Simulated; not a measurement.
# Nudged elastic band run: HW8C8

Input:

```yaml
crystal:
  lattice:
    - [5.778, 0.0, 0.0]
    - [0.0, 5.654, 0.0]
    - [0.0, 0.0, 16.169912]
  atoms:
    - { symbol: W, position: [0.0, 0.0, 0.0618433] }
    - { symbol: C, position: [0.50025884, 0.25204756, 0.1615201] }
    - { symbol: W, position: [0.23957815, 0.01440932, 0.21725835] }
    - { symbol: C, position: [0.08920821, 0.33759198, 0.30503281] }
    - { symbol: W, position: [0.0, 0.5, 0.0618433] }
    - { symbol: C, position: [0.51142259, 0.74490052, 0.15423151] }
    - { symbol: W, position: [0.25693022, 0.51438871, 0.21131293] }
    - { symbol: C, position: [0.44586948, 0.83183036, 0.29295258] }
    - { symbol: W, position: [0.5, 0.0, 0.0618433] }
    - { symbol: C, position: [1.00139692, 0.25499126, 0.15248689] }
    - { symbol: W, position: [0.74676279, -0.00659321, 0.2138486] }
    - { symbol: C, position: [0.92865152, 0.17462536, 0.3031961] }
    - { symbol: W, position: [0.5, 0.5, 0.0618433] }
    - { symbol: C, position: [1.00441988, 0.75463033, 0.16062241] }
    - { symbol: W, position: [0.75872352, 0.48869712, 0.21379046] }
    - { symbol: C, position: [0.65059787, 0.71663369, 0.31251081] }
    - { symbol: H, position: [0.73214512, 0.72810057, 0.3738208] }
basis:
  ecutwfc: 420.0
kpoints:
  mp_grid: { grid: [4, 4, 1] }
hamiltonian:
  xc: pbesol
  pseudopotentials: { kind: paw, paw: { folder: soft_1 } }
scf:
  occupations: { method: fermi_dirac, width: 0.1 }
  lower_state_search: "off"
neb:
  images: 5
  f_tol: 0.05
  initial_path: idpp
  max_iterations: 50
  constraints: [{ sites: [0, 4, 8, 12] }]
  final_atoms:
    - { symbol: W, position: [0.0, 0.0, 0.0618433] }
    - { symbol: C, position: [0.51142259, 0.24490052, 0.15423151] }
    - { symbol: W, position: [0.25693022, 0.01438871, 0.21131293] }
    - { symbol: C, position: [0.44586948, 0.33183036, 0.29295258] }
    - { symbol: W, position: [0.0, 0.5, 0.0618433] }
    - { symbol: C, position: [0.50025884, 0.75204756, 0.1615201] }
    - { symbol: W, position: [0.23957815, 0.51440932, 0.21725835] }
    - { symbol: C, position: [0.08920821, 0.83759198, 0.30503281] }
    - { symbol: W, position: [0.5, 0.0, 0.0618433] }
    - { symbol: C, position: [1.00441988, 0.25463033, 0.16062241] }
    - { symbol: W, position: [0.75872352, -0.01130288, 0.21379046] }
    - { symbol: C, position: [0.65059787, 0.21663369, 0.31251081] }
    - { symbol: W, position: [0.5, 0.5, 0.0618433] }
    - { symbol: C, position: [1.00139692, 0.75499126, 0.15248689] }
    - { symbol: W, position: [0.74676279, 0.49340679, 0.2138486] }
    - { symbol: C, position: [0.92865152, 0.67462536, 0.3031961] }
    - { symbol: H, position: [0.73214512, 1.22810057, 0.3738208] }
  order_check: true
```

Launched with:

```bash
$ dft run input.yaml --threads 4 --pin off --max-ram 10240MiB --backend cpu --events-out ev --progress --plain --runs-dir out
```

Output, in part (warnings, iteration lines):

```
NEB end point (image 0): max|allowed force component| = 2.264e-2 eV/Å (the criterion of neb.relax_end_points is 1.000e-2)
NEB end point (image 6): max|allowed force component| = 2.264e-2 eV/Å (the criterion of neb.relax_end_points is 1.000e-2)
NEB iter   1: max|band force component| = 3.683e0 eV/Å  barrier→ = 13.2362 eV  barrier← = 13.2362 eV  Δτ_max = 0.2000 Å  (73 SCF iters)
NEB iter   2: max|band force component| = 2.942e0 eV/Å  barrier→ = 11.3682 eV  barrier← = 11.3682 eV  Δτ_max = 0.2000 Å  (46 SCF iters)
NEB iter   3: max|band force component| = 6.086e0 eV/Å  barrier→ = 9.8189 eV  barrier← = 9.8189 eV  Δτ_max = 0.1034 Å  (44 SCF iters)
NEB iter   4: max|band force component| = 2.805e0 eV/Å  barrier→ = 9.1818 eV  barrier← = 9.1818 eV  Δτ_max = 0.1039 Å  (39 SCF iters)
NEB iter   5: max|band force component| = 3.125e0 eV/Å  barrier→ = 8.4648 eV  barrier← = 8.4648 eV  Δτ_max = 0.1030 Å  (38 SCF iters)
NEB iter   6: max|band force component| = 3.145e0 eV/Å  barrier→ = 7.6918 eV  barrier← = 7.6918 eV  Δτ_max = 0.2000 Å  (38 SCF iters)
NEB iter   7: max|band force component| = 3.760e0 eV/Å  barrier→ = 6.3318 eV  barrier← = 6.3318 eV  Δτ_max = 0.2000 Å  (40 SCF iters)
NEB iter   8: max|band force component| = 1.814e1 eV/Å  barrier→ = 7.1081 eV  barrier← = 7.1081 eV  Δτ_max = 0.1008 Å  (40 SCF iters)
[... lines left out ...]
NEB iter  46: max|band force component| = 2.476e0 eV/Å  barrier→ = 3.5363 eV  barrier← = 3.5363 eV  Δτ_max = 0.2000 Å  (39 SCF iters)
```

The run was cut off at its time limit. The band didn't meet its force threshold, so its energies are provisional: the largest band force was still 2.48 eV/Å, and over the last iterations the top moved between 3.54 and 4.09 eV. Neighbouring images lie up to 3.8 Å apart, so the band is torn or far too coarse. Limits of this set-up: coarse k mesh, thin slab, slab without dipole correction, PAW files made for another functional, a typed lattice constant that wasn't relaxed here.

Final band (atoms are numbered from 1 in the order of the input):

```csv
image,path coordinate (Å),energy (eV),W3–C12 (Å),C16–H17 (Å),W7–C16 (Å)
0,0.00,0.00,2.45,1.10,3.03
1,3.26,0.86,3.24,2.86,3.00
2,6.84,1.31,3.29,2.11,3.28
3,10.56,0.04,3.58,2.15,2.68
4,14.36,1.19,3.61,2.25,3.25
5,18.14,3.54,3.06,2.12,3.14
6,21.74,0.00,3.03,2.99,2.45
```

Run time: 57 min on 4 threads of Arm Neoverse V2 (shared host), peak memory 3.2 GiB.
